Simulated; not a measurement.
# C₂H₇InSn: one molecule under many settings

How do the results and run time of C₂H₇InSn respond when the settings are drawn wide?

Computed with an electronic-structure code, Gaussian basis. Level: the settings change from run to run.

## Step 1: The geometry

The structure was relaxed beforehand with PBE0-D4 in a triple-zeta def2 set. Sn, In take a core potential in def2 sets; no spin-orbit term is included.

SMILES `[CH3][SnH]1[CH2][InH]1`, 11 atoms, charge 0, spin multiplicity 1.

Atoms are counted from 1 here; the program's logs count them from 0.

Bond lengths: C1–Sn2 2.153 Å, C1–H5 1.091 Å, C1–H6 1.090 Å, C1–H7 1.090 Å, Sn2–C3 2.221 Å, Sn2–In4 2.719 Å, Sn2–H8 1.721 Å, C3–In4 2.171 Å, C3–H9 1.090 Å, C3–H10 1.093 Å, In4–H11 1.708 Å. Angles: Sn2–C1–H5 109.0°, Sn2–C1–H6 110.3°, Sn2–C1–H7 109.6°, H5–C1–H6 109.4°, H5–C1–H7 109.4°, H6–C1–H7 109.1°, C1–Sn2–C3 111.3°, C1–Sn2–In4 128.7°, C1–Sn2–H8 109.0°, C3–Sn2–In4 50.9°, C3–Sn2–H8 110.7°, In4–Sn2–H8 122.2°, Sn2–C3–In4 76.5°, Sn2–C3–H9 120.0°, Sn2–C3–H10 114.3°, In4–C3–H9 118.7°, In4–C3–H10 114.0°, H9–C3–H10 110.0° and more.

## Step 2: BHLYP/def2-SVP

This run has atoms shaken by 0.15 Å.

in.yaml reads:

```yaml
crystal:
  periodic: [false, false, false]
  atoms:
    - {symbol: C, position_ang: [-1.515564, 1.646986, 0.172905]}
    - {symbol: Sn, position_ang: [-0.659558, -0.468016, 0.410484]}
    - {symbol: C, position_ang: [1.325647, -0.542555, 0.284832]}
    - {symbol: In, position_ang: [0.891310, -1.816659, -1.054800]}
    - {symbol: H, position_ang: [-1.312015, 2.091857, 0.932672]}
    - {symbol: H, position_ang: [-2.608345, 1.582438, -0.055959]}
    - {symbol: H, position_ang: [-1.037478, 1.918798, -0.941830]}
    - {symbol: H, position_ang: [-1.356891, -1.208764, 1.910157]}
    - {symbol: H, position_ang: [2.304529, -0.768995, 1.129928]}
    - {symbol: H, position_ang: [1.928319, 0.406554, 0.063759]}
    - {symbol: H, position_ang: [1.336682, -2.898803, -2.316924]}
basis:
  gaussian: {orbitals: def2-SVP}
hamiltonian: {xc: {name: BHLYP}}
```

Launch:

```
dft run in.yaml --threads 4 --pin off --events-out ev --progress --plain --max-ram 10444MiB
```

What it wrote:

```text
Functional definition: BHLYP
  name "BHLYP"
  cite "Becke, J. Chem. Phys. 98, 1372 (1993) doi:10.1063/1.464304"
  cite "Becke, Phys. Rev. A 38, 3098 (1988) doi:10.1103/PhysRevA.38.3098"
  cite "Lee, Yang & Parr, Phys. Rev. B 37, 785 (1988) doi:10.1103/PhysRevB.37.785"
  parameter a = 0.5
  exchange = (1 - a)*b88_x + a*exact_x
  correlation = lyp_c
1335 factors; integrals over basis functions are off by at most 1.3e-3 eV
mean field evaluation 1: about -13171.5880 eV, gradient 5.6e1 eV
mean field evaluation 2: about -13168.6555 eV, gradient 6.2e1 eV
mean field evaluation 4: about -13179.8361 eV, gradient 2.7e0 eV
mean field evaluation 8: about -13180.1297 eV, gradient 1.8e-1 eV
mean field evaluation 16: about -13180.1299 eV, gradient 4.4e-4 eV
mean field -13180.12991978 eV, -484.3608407389 hartree, gradient 4.6e-5 eV, S^2 0.000000; 0 other end points of the search recorded, 0 dependent functions left out
reference -13180.13012032 eV, -484.3608481088 hartree; 31, 31 occupied and 84, 84 virtual orbitals, 1335 factors
Total energy: -13180.13012032 eV, -484.3608481088 hartree
```

It took 1.6 s on 4 threads of Intel Xeon Platinum 8488C, shared host.

## Step 3: B3LYP/def2-mTZVPP

Set apart from the defaults: atoms shaken by 0.08 Å, high accuracy.

in.yaml reads:

```yaml
crystal:
  periodic: [false, false, false]
  atoms:
    - {symbol: C, position_ang: [-1.521401, 1.372380, 0.119175]}
    - {symbol: Sn, position_ang: [-0.607721, -0.539877, 0.403657]}
    - {symbol: C, position_ang: [1.463034, -0.484420, 0.243594]}
    - {symbol: In, position_ang: [0.865480, -2.012279, -1.081513]}
    - {symbol: H, position_ang: [-0.991898, 2.229181, 1.004969]}
    - {symbol: H, position_ang: [-2.422438, 1.476594, -0.028876]}
    - {symbol: H, position_ang: [-0.986048, 1.950698, -0.915133]}
    - {symbol: H, position_ang: [-1.326010, -0.999055, 1.908352]}
    - {symbol: H, position_ang: [2.154348, -0.673809, 1.018938]}
    - {symbol: H, position_ang: [1.883300, 0.395619, -0.105893]}
    - {symbol: H, position_ang: [1.383619, -3.152061, -2.367377]}
basis:
  gaussian: {orbitals: def2-mTZVPP}
hamiltonian: {xc: {name: B3LYP}}
accuracy: high
```

Launched as before.

What it wrote:

```text
Functional definition: B3LYP
  name "B3LYP"
  cite "Stephens, Devlin, Chabalowski & Frisch, J. Phys. Chem. 98, 11623 (1994) doi:10.1021/j100096a001"
  cite "Becke, Phys. Rev. A 38, 3098 (1988) doi:10.1103/PhysRevA.38.3098"
  cite "Lee, Yang & Parr, Phys. Rev. B 37, 785 (1988) doi:10.1103/PhysRevB.37.785"
  cite "Vosko, Wilk & Nusair, Can. J. Phys. 58, 1200 (1980) doi:10.1139/p80-159"
  parameter a0 = 0.2
  parameter ax = 0.72
  parameter ac = 0.81
  exchange = (1 - a0 - ax)*slater_x + ax*b88_x + a0*exact_x
  correlation = (1 - ac)*vwn_rpa_c + ac*lyp_c
3317 factors; integrals over basis functions are off by at most 2.5e-8 eV
mean field evaluation 1: about -13176.5696 eV, gradient 8.5e1 eV
mean field evaluation 2: about -13120.3780 eV, gradient 1.3e2 eV
mean field evaluation 4: about -13193.1267 eV, gradient 1.4e1 eV
mean field evaluation 8: about -13193.7618 eV, gradient 9.0e-1 eV
mean field evaluation 16: about -13193.7643 eV, gradient 4.8e-4 eV
mean field -13193.76426497 eV, -484.8618936830 hartree, gradient 8.2e-8 eV, S^2 0.000000; 0 other end points of the search recorded, 0 dependent functions left out
reference -13193.76431429 eV, -484.8618954953 hartree; 31, 31 occupied and 114, 114 virtual orbitals, 3317 factors
Total energy: -13193.76431429 eV, -484.8618954953 hartree
```

Run time: 6.5 s. Hardware: 4 threads of Intel Xeon Platinum 8488C, shared host; peak memory 0.8 GiB.

## Step 4: B97M-V/def2-mTZVP

Set apart from the defaults: charge +1, multiplicity 2, the search for lower states set to light.

in.yaml reads:

```yaml
crystal:
  periodic: [false, false, false]
  atoms:
    - {symbol: C, position_ang: [-1.442100, 1.552412, 0.008153]}
    - {symbol: Sn, position_ang: [-0.677320, -0.426810, 0.370992]}
    - {symbol: C, position_ang: [1.542811, -0.455868, 0.311216]}
    - {symbol: In, position_ang: [0.976117, -1.923768, -1.184848]}
    - {symbol: H, position_ang: [-1.192660, 2.190015, 0.857453]}
    - {symbol: H, position_ang: [-2.524174, 1.522127, -0.117255]}
    - {symbol: H, position_ang: [-0.989180, 1.959760, -0.895289]}
    - {symbol: H, position_ang: [-1.250883, -0.979619, 1.896256]}
    - {symbol: H, position_ang: [2.106716, -0.787884, 1.183212]}
    - {symbol: H, position_ang: [1.994253, 0.449152, -0.102697]}
    - {symbol: H, position_ang: [1.456410, -3.099508, -2.327193]}
basis:
  gaussian: {orbitals: def2-mTZVP}
total_charge: 1
magnetization: {spin_polarized: true, initial_magnetization: 1}
hamiltonian: {xc: {name: B97M-V}}
scf: {lower_state_search: light}
output: {forces: true}
```

The command is unchanged.

What it wrote:

```text
Functional definition: B97M-V
  name "B97M-V"
  cite "Mardirossian & Head-Gordon, J. Chem. Phys. 142, 074111 (2015) doi:10.1063/1.4907719"
  cite "Becke, J. Chem. Phys. 107, 8554 (1997) doi:10.1063/1.475007"
  cite "Vydrov & Van Voorhis, J. Chem. Phys. 133, 244103 (2010) doi:10.1063/1.3521275"
  # Of w^i u^j: cxij and so on, Table III.
  parameter cx00 = 1.000
  parameter cx01 = 1.308
  parameter cx02 = 1.901
  parameter cx10 = 0.416
  parameter cx11 = 3.070
  parameter css00 = 1.000
  parameter css02 = -1.855
  parameter css10 = -5.668
  parameter css32 = -20.497
  parameter css42 = -20.364
  parameter cos00 = 1.000
  parameter cos01 = 1.573
  parameter cos03 = -6.298
  parameter cos10 = 2.535
  parameter cos32 = -6.427
  parameter b = 6.0
  parameter c = 0.01
  gx(w, u) = cx00 + cx01*u + cx02*u^2 + (cx10 + cx11*u)*w
  gss(w, u) = css00 + css02*u^2 + css10*w + (css32*w^3 + css42*w^4)*u^2
  gos(w, u) = cos00 + cos01*u + cos03*u^3 + cos10*w + cos32*w^3*u^2
  exchange = spin_sum(e_x_unif_s*gx(b97_w, b97_u_x))
  correlation = spin_sum(e_c_pw_mod_same_spin*gss(b97_w, b97_u_same))
      + integral(e_c_pw_mod_opposite_spin*gos(b97_w_opposite, b97_u_opposite)) + vv10(b, c)
1417 factors; their error is unknown
mean field evaluation 1: about -13156.9620 eV, gradient 7.3e1 eV
mean field evaluation 2: about -13011.3040 eV, gradient 1.3e2 eV
mean field evaluation 4: about -13181.3202 eV, gradient 2.2e1 eV
mean field evaluation 8: about -13184.9863 eV, gradient 3.7e-1 eV
mean field evaluation 16: about -13184.9434 eV, gradient 2.3e-3 eV
mean field evaluation 32: about -13184.9212 eV, gradient 1.4e0 eV
mean field -13184.94335925 eV, -484.5377313768 hartree, gradient 5.0e-6 eV, S^2 0.752599; 3 other end points of the search recorded, 0 dependent functions left out
the calculation of the forces begins
reference -13184.94344120 eV, -484.5377343884 hartree; 31, 30 occupied and 100, 101 virtual orbitals, 1417 factors
Total energy: -13184.94344120 eV, -484.5377343884 hartree
Atom 0 at    -1.442100     1.552412     0.008153 Å, force    -0.289168    -0.054863    -0.723009 eV/Å
Atom 1 at    -0.677320    -0.426810     0.370992 Å, force    -0.015995     1.993729     2.002000 eV/Å
Atom 2 at     1.542811    -0.455868     0.311216 Å, force    -0.839589     0.495421     0.285506 eV/Å
Atom 3 at     0.976117    -1.923768    -1.184848 Å, force     1.845518    -0.971987    -0.917978 eV/Å
Atom 4 at    -1.192660     2.190015     0.857453 Å, force     0.099358    -0.292143     0.037637 eV/Å
Atom 5 at    -2.524174     1.522127    -0.117255 Å, force     0.172250     0.061225     0.009386 eV/Å
Atom 6 at    -0.989180     1.959760    -0.895289 Å, force    -0.132040     0.046518     0.147789 eV/Å
Atom 7 at    -1.250883    -0.979619     1.896256 Å, force    -0.098338    -0.455510    -0.162403 eV/Å
Atom 8 at     2.106716    -0.787884     1.183212 Å, force    -0.237214    -0.486140    -0.190114 eV/Å
Atom 9 at     1.994253     0.449152    -0.102697 Å, force    -0.233768    -0.220316    -0.357901 eV/Å
Atom 10 at     1.456410    -3.099508    -2.327193 Å, force    -0.271016    -0.115936    -0.130915 eV/Å
Dipole moment:     0.053318     0.015118    -0.203505 e Å
```

It took 10 s on 4 threads of Intel Xeon Platinum 8488C, shared host.

Largest force 2.825 eV/Å, ⟨S²⟩ 0.753.

## Step 5: BLYP/def2-SVP

This run has D4 dispersion.

in.yaml, as its differences from that of step 4:

```diff
@@ -15,7 +15,3 @@
 basis:
-  gaussian: {orbitals: def2-mTZVP}
-total_charge: 1
-magnetization: {spin_polarized: true, initial_magnetization: 1}
-hamiltonian: {xc: {name: B97M-V}}
-scf: {lower_state_search: light}
-output: {forces: true}
+  gaussian: {orbitals: def2-SVP}
+hamiltonian: {xc: {name: BLYP}, dispersion: d4}
```

The command is unchanged.

What it wrote:

```text
Functional definition: BLYP
  name "BLYP"
  cite "Becke, Phys. Rev. A 38, 3098 (1988) doi:10.1103/PhysRevA.38.3098"
  cite "Lee, Yang & Parr, Phys. Rev. B 37, 785 (1988) doi:10.1103/PhysRevB.37.785"
  parameter beta = 0.0042
  parameter a = 0.04918
  parameter b = 0.132
  parameter c = 0.2533
  parameter d = 0.349
  exchange = b88_x(beta = beta)
  correlation = lyp_c(a = a, b = b, c = c, d = d)
1329 factors; their error is unknown
mean field evaluation 1: about -13163.4558 eV, gradient 9.0e1 eV
mean field evaluation 2: about -13060.6708 eV, gradient 1.6e2 eV
mean field evaluation 4: about -13181.9417 eV, gradient 2.7e1 eV
mean field evaluation 8: about -13185.2127 eV, gradient 3.8e-1 eV
mean field evaluation 16: about -13185.1851 eV, gradient 9.0e-4 eV
mean field -13185.18510301 eV, -484.5466152961 hartree, gradient 3.7e-5 eV, S^2 0.000000; 0 other end points of the search recorded, 0 dependent functions left out
reference -13185.18549945 eV, -484.5466298652 hartree; 31, 31 occupied and 84, 84 virtual orbitals, 1329 factors
Total energy: -13185.69576527 eV, -484.5653817880 hartree
```

Wall time 1 s (4 threads of Intel Xeon Platinum 8488C, shared host).

[end of part 1 of 2]
